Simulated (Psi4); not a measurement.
**revPBE/def2-TZVPP run of CuF (fluorocopper)**

What is the vertical ionisation energy of CuF (fluorocopper) at revPBE/def2-TZVPP? 

Program for the calculation: Psi4 1.11.

5 further runs of the same task are left out: 5 that didn't finish.

**What was measured.**

NIST CCCBDB quotes, for the gas: dipole moment 5.77 D.

How close the calculation comes is told below.

## (1) Starting point

The species is CuF (2 atoms), meant as a singlet with charge 0. SMILES: `[F][Cu]`. Geometry: relaxed at PBE0-D4/def2-TZVP.

Bond lengths: F1–Cu2 1.765 Å.

## (2) Energy and forces at revPBE/def2-TZVPP

Input file cuf.inp:

```
memory 2200 MB

molecule geom {
  0 1
  F      0.751010    -0.268940     0.377080
  Cu    -0.751010     0.268940    -0.377080
  symmetry c1
}

set {
  basis                def2-TZVPP
  puream               true
  e_convergence        1e-09
  d_convergence        1e-08
  scf_type             pk
  dft_radial_points    99
  dft_spherical_points 590
}

energy_value, wavefunction = gradient("revpbe", return_wfn=True)
oeprop(wavefunction, "DIPOLE", "LOWDIN_CHARGES", "MAYER_INDICES")
print_variables()
```

Started as:

```bash
$ psi4 -n 1 cuf.inp cuf.out
```

cuf.out:

```text
[...]
  Running in c1 symmetry.
[...]
  Nuclear repulsion =   78.265944935116750
[...]
  Multiplicity = 1
[...]
  Nalpha       = 19
  Nbeta        = 19
[...]
    Number of basis functions: 95
[...]
   @RKS iter   1: -1737.09743942097521    8.34386e-01   4.63363e-02 DIIS/ADIIS
[...]
   @RKS iter  14: -1740.27774572554358   -1.45519e-11   1.46262e-09 DIIS
[...]
    Orbital Energies [Eh]
    ---------------------
    Doubly Occupied:
       1A   -321.554091     2A    -38.301862     3A    -33.586315
       4A    -33.585128     5A    -33.585128     6A    -24.179175
       7A     -4.134189     8A     -2.672178     9A     -2.664864
      10A     -2.664864    11A     -0.967831    12A     -0.338800
      13A     -0.292454    14A     -0.292454    15A     -0.234617
      16A     -0.234617    17A     -0.216373    18A     -0.216373
      19A     -0.215985
[...]
  @RKS Final Energy: -1740.27774572554358
   => Energetics <=
    Nuclear Repulsion Energy =             78.2659449351167495
    One-Electron Energy =               -2582.5735830997946323
    Two-Electron Energy =                 841.5336971116835230
    DFT Exchange-Correlation Energy =     -77.5038046725492649
    Empirical Dispersion Energy =           0.0000000000000000
    VV10 Nonlocal Energy =                  0.0000000000000000
    Total Energy =                      -1740.2777457255435820
[...]
  -Total Gradient:
     Atom            X                  Y                   Z
    ------   -----------------  -----------------  -----------------
       1       -0.000000000000    -0.000000000000    -0.003150533412
       2       -0.000000000001    -0.000000000000     0.003144207412
[...]
 Multipole Moments:
 ------------------------------------------------------------------------------------
     Multipole            Electronic (a.u.)      Nuclear  (a.u.)        Total (a.u.)
 ------------------------------------------------------------------------------------
 L = 1.  Multiply by 2.5417464519 to convert [e a0] to [Debye]
 Dipole X            :          0.0000000           -0.0000000            0.0000000
 Dipole Y            :         -0.0000000            0.0000000           -0.0000000
 Dipole Z            :         -2.4347917            0.6273555           -1.8074363
 Magnitude           :                                                    1.8074363
[...]
```

Wall time 32 s (1 thread of Intel Xeon at 2.50GHz (Skylake/Cascade Lake), shared host); peak memory 0.64 GiB.

## (3) The doublet cation, same level

Input file cuf.json:

```json
{
 "schema_name": "qcschema_input",
 "schema_version": 1,
 "molecule": {
  "schema_name": "qcschema_molecule",
  "schema_version": 2,
  "symbols": ["F", "Cu"],
  "geometry": [1.41920322, -0.50822294, 0.71257793, -1.41920322, 0.50822294, -0.71257793],
  "molecular_charge": 1,
  "molecular_multiplicity": 2,
  "fix_symmetry": "c1"
 },
 "driver": "gradient",
 "model": {
  "method": "revpbe",
  "basis": "def2-TZVPP"
 },
 "keywords": {
  "reference": "uks",
  "puream": true,
  "e_convergence": 1e-09,
  "d_convergence": 1e-08,
  "scf_type": "pk",
  "dft_radial_points": 99,
  "dft_spherical_points": 590,
  "maxiter": 100
 }
}
```

Started as:

```bash
$ psi4 --qcschema cuf.json -n 1 --memory 2200MB
```

stdout:

```text
[...]
  Running in c1 symmetry.
[...]
  Nuclear repulsion =   78.265944841849048
[...]
  Multiplicity = 2
[...]
  Nalpha       = 19
  Nbeta        = 18
[...]
    Number of basis functions: 95
[...]
   @UKS iter   1: -1736.51255021564339    1.41928e+00   4.68826e-02 DIIS/ADIIS
[...]
   @UKS iter  19: -1739.89517818125023    6.36646e-12   4.17526e-09 DIIS
[...]
   @S^2 Observed:                7.514173695E-01
[...]
    Orbital Energies [Eh]
    ---------------------
    Alpha Occupied:
       1A   -321.956196     2A    -38.709131     3A    -34.005739
       4A    -33.984025     5A    -33.984025     6A    -24.520526
       7A     -4.546206     8A     -3.106916     9A     -3.063934
      10A     -3.063934    11A     -1.304261    12A     -0.713783
      13A     -0.652393    14A     -0.652393    15A     -0.622102
      16A     -0.622102    17A     -0.610133    18A     -0.570741
      19A     -0.570741
    Alpha Virtual:
      20A     -0.430297    21A     -0.251987    22A     -0.251987
      23A     -0.171092    24A     -0.104972    25A     -0.048024
[...]
  @UKS Final Energy: -1739.89517818125023
   => Energetics <=
    Nuclear Repulsion Energy =             78.2659448418490484
    One-Electron Energy =               -2568.2726388566534297
    Two-Electron Energy =                 827.3069476540931646
    DFT Exchange-Correlation Energy =     -77.1954318205388432
    Empirical Dispersion Energy =           0.0000000000000000
    VV10 Nonlocal Energy =                  0.0000000000000000
    Total Energy =                      -1739.8951781812502304
[...]
 Multipole Moments:
 ------------------------------------------------------------------------------------
     Multipole            Electronic (a.u.)      Nuclear  (a.u.)        Total (a.u.)
 ------------------------------------------------------------------------------------
 L = 1.  Multiply by 2.5417464519 to convert [e a0] to [Debye]
 Dipole X            :         -0.0000000            0.0000000           -0.0000000
 Dipole Y            :         -0.0000000            0.0000000           -0.0000000
 Dipole Z            :         -2.3608342            0.6273555           -1.7334788
 Magnitude           :                                                    1.7334788
[...]
  -Total Gradient:
     Atom            X                  Y                   Z
    ------   -----------------  -----------------  -----------------
       1       -0.000000000021    -0.000000000003     0.012861817296
       2        0.000000000021     0.000000000004    -0.012866775289
[...]
```

The result, in JSON:

```text
{
 "driver": "gradient",
 "model": {
  "method": "revpbe",
  "basis": "def2-TZVPP"
 },
 "success": true,
 "return_result": [-2.124715546535911e-11, -3.183153923153908e-12, 0.012861817296461103, 2.0869980130805912e-11, 4.0978331822180494e-12, -0.012866775289028132],
 "properties": {
  "calcinfo_nbasis": 95,
  "calcinfo_nmo": 95,
  "calcinfo_nalpha": 19,
  "calcinfo_nbeta": 18,
  "calcinfo_natom": 2,
  "nuclear_repulsion_energy": 78.26594484184905,
  "return_energy": -1739.8951781812502,
  "return_gradient": [-2.124715546535911e-11, -3.183153923153908e-12, 0.012861817296461103, 2.0869980130805912e-11, 4.0978331822180494e-12, -0.012866775289028132],
  "scf_one_electron_energy": -2568.2726388566534,
  "scf_two_electron_energy": 827.3069476540932,
  "scf_xc_energy": -77.19543182053884,
  "scf_dipole_moment": [-1.5960735837585307e-09, -2.3734870193267267e-10, -1.7334787527754547],
  "scf_total_energy": -1739.8951781812502,
  "scf_total_gradient": [-2.124715546535911e-11, -3.183153923153908e-12, 0.012861817296461103, 2.0869980130805912e-11, 4.0978331822180494e-12, -0.012866775289028132],
  "scf_iterations": 19
 }
}
```

Wall time 45 s (1 thread of Intel Xeon at 2.50GHz (Skylake/Cascade Lake), shared host); peak memory 0.64 GiB.

## (4) Results

At revPBE/def2-TZVPP:

```
                                          quantity           value
                         singlet CuF: total energy  -1740.27775 Eh
                        singlet CuF: dipole moment          4.59 D
                          singlet CuF: HOMO energy        -5.88 eV
                          singlet CuF: LUMO energy        -3.94 eV
                        singlet CuF: HOMO–LUMO gap         1.93 eV
             singlet CuF: largest force on an atom      0.162 eV/Å
                      doublet cation: total energy  -1739.89518 Eh
doublet cation: HOMO energy (highest over α and β)       -15.25 eV
 doublet cation: LUMO energy (lowest over α and β)       -15.11 eV
                              doublet cation: ⟨S²⟩           0.751
          doublet cation: largest force on an atom      0.662 eV/Å
vertical ionisation energy (to the doublet cation)       10.410 eV
```

Removing an electron at fixed nuclei costs 10.41 eV (1004 kJ/mol). −ε(HOMO) before ionisation, 5.88 eV, is 4.53 eV below this ionisation energy. At revPBE/def2-TZVPP: The measured dipole moment is 5.77 D (NIST CCCBDB); the computed value is 1.18 D (20 %) too low.
